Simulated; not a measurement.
**HgPd: single points about a listed cell**

How do energy, forces, pressure and gap of HgPd change under moves of single atoms, random distortions, further strains and shifts, distortions that keep the symmetry, other functionals? Each case is one self-consistent run.

Program: an electronic-structure code. Level of theory: DFT PBE, scalar-relativistic, plane waves, PAW. These are calculated values, not measurements.

1 further run of the same task is left out (set aside as unsound or not needed).

**1. The structure to begin with**

Symmetry: P4/mmm, No. 123, tetragonal system. The conventional cell has a = 3.030 Å, b = 3.030 Å, c = 3.692 Å, α = 90.00°, β = 90.00°, γ = 90.00°. Around Hg (site symmetry 4/mmm) lie 8 Pd at 2.83 Å and 4 Hg at 3.03 Å. Pd (site symmetry 4/mmm) has 8 Hg at 2.83 Å and 4 Pd at 3.03 Å as nearest neighbours.

As a file:

```xyz
2
Lattice="3.0300 0.0000 0.0000 0.0000 3.0300 0.0000 0.0000 0.0000 3.6920" Properties=species:S:1:pos:R:3 pbc="T T T"
Hg    0.0000    0.0000    0.0000
Pd    1.5150    1.5150    1.8460
```

The structure comes from the Crystallography Open Database.

**2. Another functional, on a distorted cell: r2SCAN**

The change: strain xx, yy, zz, yz, xz, xy = +1.8, +1.8, +10.8, +0.0, +0.0, +0.0 %.

Input file input.yaml:

```yaml
crystal:
  lattice:
    - [3.0837948143, 0.0, 0.0]
    - [0.0, 3.0837948143, 0.0]
    - [0.0, 0.0, 4.08988684]
  atoms:
    - { symbol: Hg, position: [0.0, 0.0, 0.0] }
    - { symbol: Pd, position: [0.5, 0.5, 0.5] }
basis:
  ecutwfc: 500
kpoints:
  mp_grid: { grid: [14, 14, 12] }
hamiltonian:
  xc: r2scan
scf:
  occupations: { method: gaussian, width: 0.1 }
output:
  forces: true
  stress: true
  eigenvalues: true
  populations: true
```

Started as:

```sh
$ dft run input.yaml --threads 1 --pin off --max-ram 1331MiB --backend cpu --events-out ev --progress --plain --runs-dir out
```

Standard output, cut to the lines that bear on the results:

```text
Warning: RAYON_NUM_THREADS=1 ignored (pool sized by the plan → 1); use --threads N
[...]
Pseudopotentials: kind: paw
Pseudopotential: Hg, paw, valence charge 20, recommended cutoff 500 eV (meta_gga), Hg.paw
Pseudopotential: Pd, paw, valence charge 18, recommended cutoff 500 eV (meta_gga), Pd.paw
Functional definition: r2SCAN
[...]
Crystal: 2 atoms, lattice volume = 38.894 Å³
Basis set: ecut = 500 eV, 1007 PW (Γ), exchange–correlation on 96×96×120 points (64 copies of the dense FFT grid, shifted against one another)
Bands: 23, of which v1, the nominal top of the filled ones, is band 19 counted from 1 (18 counted from 0)
Symmetry: 16 space group operations
Space group: P4/mmm (ITA 123), of the structure as read, at distance tolerance 3.4e-5 Å
k-points: 252 of 2352
[...]
SCF iter   1: F=—  HF=-20813.869232 eV  |F-HF|=—  |Δ(HF+E_count)|=         —  Δρ=1.47e-2  dr2=7.81e-2  dr2_τ=1.61e-2  ethr=1.77e-3  ⟨swp⟩=5.2  Hψ=23351  notcnv=0
[...]
SCF iter   7: F=-20813.868037 eV  HF=-20813.868037 eV  |F-HF|=1.28e-7  |Δ(HF+E_count)|=   1.11e-6  Δρ=1.61e-5  dr2=9.81e-8  dr2_τ=4.19e-9  ethr=2.63e-10  ⟨swp⟩=3.5  Hψ=24225  notcnv=0
the search or the solves at the SCF's close seem to have found levels that the self-consistency loop had missed (the run counts 1). By its estimate they hold under 1e-12 electrons; where the run keeps them, the occupations were computed again with them
[...]
SCF converged after 7 iterations
Free energy (F): -20813.868037 eV
[...]
E sigma→0 (E₀):  -20813.866631 eV
Entropy (-TS):   -0.002811 eV (-1.405 meV/atom)
Fermi energy:    16.315027 eV
[...]
--- Forces (eV/Å), atoms counted from 1 ---
  atom   1  Hg    -0.00000000     0.00000000     0.00000000
  atom   2  Pd     0.00000000    -0.00000000     0.00000000
[...]
--- Stress (GPa, compression-positive) ---
       -8.939279       0.000000       0.000000
        0.000000      -8.939279       0.000000
        0.000000       0.000000     -11.926253
  P = ⅓ Tr σ = -9.9349 GPa (-99.349 kbar)
--- Band table (eV; the first three rows and the last of 252) ---
  k-point 0: bands = ["-101.0268", "-69.7516", "-48.8497", "-48.8497", "-48.8317", "-34.7216", "-34.6301", "-34.6301", "7.4843", "7.9615", "8.4887", "9.3849", "9.3849", "9.7760", "13.3222", "13.7552", "14.9813", "14.9813", "15.2236", "18.2809", "22.6685", "25.3001", "25.3001"]
[...]
--- Löwdin populations: 2 sites ---
  site symbol       q [e]
     0     Hg     19.5761
     1     Pd     17.6403
  spilling = 0.020620 (of n_electrons = 38.000000)
```

It took 32 s on 1 thread of an Arm CPU, shared host; peak memory 0.53 GiB.

Per atom:

```csv
atom,Löwdin electrons
Hg1,19.58
Pd2,17.64
```

The Löwdin counts miss 0.78 of the 38 electrons, which the atomic orbitals do not span, so they are no charges.

**3. A change within the space group**

What differs from the listed cell: strain xx, yy, zz, yz, xz, xy = -1.1, -1.1, +0.4, +0.0, +0.0, +0.0 %.

Input file input.yaml:

```yaml
crystal:
  lattice:
    - [2.9961079873, 0.0, 0.0]
    - [0.0, 2.9961079873, 0.0]
    - [0.0, 0.0, 3.70614036]
  atoms:
    - { symbol: Hg, position: [0.0, 0.0, 0.0] }
    - { symbol: Pd, position: [0.5, 0.5, 0.5] }
basis:
  ecutwfc: 420
kpoints:
  mp_grid: { grid: [14, 14, 12] }
hamiltonian:
  xc: pbe
scf:
  occupations: { method: gaussian, width: 0.1 }
output:
  forces: true
  stress: true
  eigenvalues: true
```

Started as:

```sh
$ dft run input.yaml --threads 1 --pin off --max-ram 1331MiB --backend cpu --events-out ev --progress --plain --runs-dir out
```

Standard output, cut to the lines that bear on the results:

```text
Warning: RAYON_NUM_THREADS=1 ignored (pool sized by the plan → 1); use --threads N
[...]
[... 1 set-up line as earlier in the session ...]
Pseudopotential: Hg, paw, valence charge 20, recommended cutoff 420 eV (normal), Hg.paw
Pseudopotential: Pd, paw, valence charge 18, recommended cutoff 420 eV (normal), Pd.paw
Functional definition: PBE
[...]
Crystal: 2 atoms, lattice volume = 33.269 Å³
Basis set: ecut = 420 eV, 629 PW (Γ), exchange–correlation on 48×48×50 points (8 copies of the dense FFT grid, shifted against one another)
Bands: 23, of which v1, the nominal top of the filled ones, is band 19 counted from 1 (18 counted from 0)
[... 1 set-up line as earlier in the session ...]
Space group: P4/mmm (ITA 123), of the structure as read, at distance tolerance 3.2e-5 Å
k-points: 252 of 2352
[...]
SCF iter   1: F=—  HF=-20786.568692 eV  |F-HF|=—  |Δ(HF+E_count)|=         —  Δρ=3.80e-3  dr2=2.53e-3  ethr=1.77e-3  ⟨swp⟩=5.0  Hψ=22798  notcnv=0
[...]
SCF iter   6: F=-20786.569606 eV  HF=-20786.569606 eV  |F-HF|=5.33e-9  |Δ(HF+E_count)|=   2.64e-7  Δρ=1.09e-5  dr2=3.51e-8  ethr=2.63e-10  ⟨swp⟩=3.2  Hψ=21501  notcnv=0
[...]
SCF converged after 6 iterations
Free energy (F): -20786.569606 eV
[...]
E sigma→0 (E₀):  -20786.568423 eV
Entropy (-TS):   -0.002366 eV (-1.183 meV/atom)
Fermi energy:    20.281515 eV
[...]
--- Forces (eV/Å), atoms counted from 1 ---
  atom   1  Hg     0.00000000    -0.00000000     0.00000000
  atom   2  Pd     0.00000000     0.00000000     0.00000000
[...]
--- Stress (GPa, compression-positive) ---
       11.318262       0.000000       0.000000
        0.000000      11.318262       0.000000
        0.000000       0.000000      11.568200
  P = ⅓ Tr σ = 11.4016 GPa (114.016 kbar)
--- Band table (eV; the first three rows and the last of 252) ---
  k-point 0: bands = ["-95.0191", "-64.0192", "-43.4596", "-43.4596", "-43.4514", "-29.8097", "-29.7239", "-29.7239", "10.3434", "11.5063", "11.8284", "13.1780", "13.1780", "13.7073", "16.7687", "17.4322", "18.7098", "18.7098", "18.8535", "22.7463", "28.5575", "28.5575", "28.7313"]
[...]
```

Wall time 9.8 s (1 thread of an Arm CPU, shared host); peak memory 0.42 GiB.

**4. A single atom displaced**

What differs from the listed cell: atom 1 (Hg) moved by 0.23 Å.

Input file input.yaml:

```yaml
crystal:
  lattice:
    - [3.0299525574, 0.0, 0.0]
    - [0.0, 3.0299525574, 0.0]
    - [0.0, 0.0, 3.692]
  atoms:
    - { symbol: Hg, position: [0.0, 0.0742585885, 0.0] }
    - { symbol: Pd, position: [0.5, 0.5, 0.5] }
basis:
  ecutwfc: 420
kpoints:
  mp_grid: { grid: [12, 12, 10] }
hamiltonian:
  xc: pbe
scf:
  occupations: { method: gaussian, width: 0.1 }
output:
  forces: true
  stress: true
  eigenvalues: true
```

Started as:

```sh
$ dft run input.yaml --threads 1 --pin off --max-ram 1331MiB --backend cpu --events-out ev --progress --plain --runs-dir out
```

Standard output, cut to the lines that bear on the results:

```text
Warning: RAYON_NUM_THREADS=1 ignored (pool sized by the plan → 1); use --threads N
[...]
[... 4 set-up lines as earlier in the session ...]
[...]
Crystal: 2 atoms, lattice volume = 33.895 Å³
Basis set: ecut = 420 eV, 629 PW (Γ), exchange–correlation on 48×48×50 points (8 copies of the dense FFT grid, shifted against one another)
Bands: 23, of which v1, the nominal top of the filled ones, is band 19 counted from 1 (18 counted from 0)
Symmetry: 4 space group operations
Space group: Pmm2 (ITA 25), of the structure as read, at distance tolerance 3.2e-5 Å
k-points: 294 of 1440 (time reversal used)
[...]
SCF iter   1: F=—  HF=-20786.491985 eV  |F-HF|=—  |Δ(HF+E_count)|=         —  Δρ=3.51e-3  dr2=1.75e-3  ethr=1.77e-3  ⟨swp⟩=5.0  Hψ=26652  notcnv=0
[...]
SCF iter   6: F=-20786.493241 eV  HF=-20786.493241 eV  |F-HF|=6.37e-9  |Δ(HF+E_count)|=   2.15e-7  Δρ=1.07e-5  dr2=3.83e-8  ethr=2.63e-10  ⟨swp⟩=3.2  Hψ=24660  notcnv=0
[...]
SCF converged after 6 iterations
Free energy (F): -20786.493241 eV
[...]
E sigma→0 (E₀):  -20786.492268 eV
Entropy (-TS):   -0.001946 eV (-0.973 meV/atom)
Fermi energy:    19.827660 eV
[...]
--- Forces (eV/Å), atoms counted from 1 ---
  atom   1  Hg     0.00000000    -1.01835957     0.00000000
  atom   2  Pd     0.00000000     1.01836282     0.00000000
[...]
--- Stress (GPa, compression-positive) ---
       11.020639       0.000000       0.000000
        0.000000       8.409940       0.000000
        0.000000       0.000000      12.758488
  P = ⅓ Tr σ = 10.7297 GPa (107.297 kbar)
--- Band table (eV; the first three rows and the last of 294) ---
  k-point 0: bands = ["-95.4452", "-64.4582", "-43.8884", "-43.8863", "-43.8819", "-30.2542", "-30.1750", "-30.1599", "10.0468", "11.1708", "11.4447", "12.6758", "12.7864", "13.2425", "16.3315", "16.9905", "18.1291", "18.2690", "18.3292", "22.5161", "27.8739", "28.2116", "28.3051"]
[...]
```

Run time: 21 s. Hardware: 1 thread of an Arm CPU, shared host; peak memory 0.48 GiB.

**5. A single atom displaced**

Against the listed cell: atom 2 (Pd) moved by 0.15 Å.

input.yaml: that of step 4 with these lines changed.

```diff
@@ -6,4 +6,4 @@
   atoms:
-    - { symbol: Hg, position: [0.0, 0.0742585885, 0.0] }
-    - { symbol: Pd, position: [0.5, 0.5, 0.5] }
+    - { symbol: Hg, position: [0.0, 0.0, 0.0] }
+    - { symbol: Pd, position: [0.5343437721, 0.4906764217, 0.4717578548] }
 basis:
```

Started as:

```sh
$ dft run input.yaml --threads 1 --pin off --max-ram 1331MiB --backend cpu --events-out ev --progress --plain --runs-dir out
```

Standard output, cut to the lines that bear on the results:

```text
Warning: RAYON_NUM_THREADS=1 ignored (pool sized by the plan → 1); use --threads N
[...]
[... 4 set-up lines as earlier in the session ...]
[...]
Crystal: 2 atoms, lattice volume = 33.895 Å³
Basis set: ecut = 420 eV, 629 PW (Γ), exchange–correlation on 48×48×50 points (8 copies of the dense FFT grid, shifted against one another)
Bands: 23, of which v1, the nominal top of the filled ones, is band 19 counted from 1 (18 counted from 0)
Symmetry: 1 space group operations
Space group: P1 (ITA 1), of the structure as read, at distance tolerance 3.2e-5 Å
k-points: 724 of 1440 (time reversal used)
[...]
SCF iter   1: F=—  HF=-20786.536449 eV  |F-HF|=—  |Δ(HF+E_count)|=         —  Δρ=3.71e-3  dr2=2.23e-3  ethr=1.77e-3  ⟨swp⟩=5.0  Hψ=65453  notcnv=0
[...]
SCF iter   6: F=-20786.537519 eV  HF=-20786.537519 eV  |F-HF|=6.56e-9  |Δ(HF+E_count)|=   2.20e-7  Δρ=1.08e-5  dr2=3.83e-8  ethr=2.63e-10  ⟨swp⟩=3.1  Hψ=61137  notcnv=0
[...]
SCF converged after 6 iterations
Free energy (F): -20786.537519 eV
[...]
E sigma→0 (E₀):  -20786.536516 eV
Entropy (-TS):   -0.002006 eV (-1.003 meV/atom)
Fermi energy:    19.832595 eV
[...]
--- Forces (eV/Å), atoms counted from 1 ---
  atom   1  Hg     0.51161454    -0.14460506    -0.85811931
  atom   2  Pd    -0.51161406     0.14460481     0.85811668
[...]
--- Stress (GPa, compression-positive) ---
        9.240946      -0.236372      -1.398339
       -0.236372       9.792194       0.394708
       -1.398339       0.394708      10.137029
  P = ⅓ Tr σ = 9.7234 GPa (97.234 kbar)
--- Band table (eV; the first three rows and the last of 724) ---
  k-point 0: bands = ["-95.4441", "-64.4566", "-43.8874", "-43.8859", "-43.8774", "-30.2424", "-30.1712", "-30.1676", "10.0451", "11.1581", "11.4590", "12.7307", "12.7582", "13.2248", "16.3914", "16.9858", "18.2011", "18.2302", "18.3576", "22.5641", "27.8735", "27.9433", "28.2552"]
[...]
```

Run time: 51 s. Hardware: 1 thread of an Arm CPU, shared host; peak memory 0.74 GiB.

(Continued in part 2 of 2.)
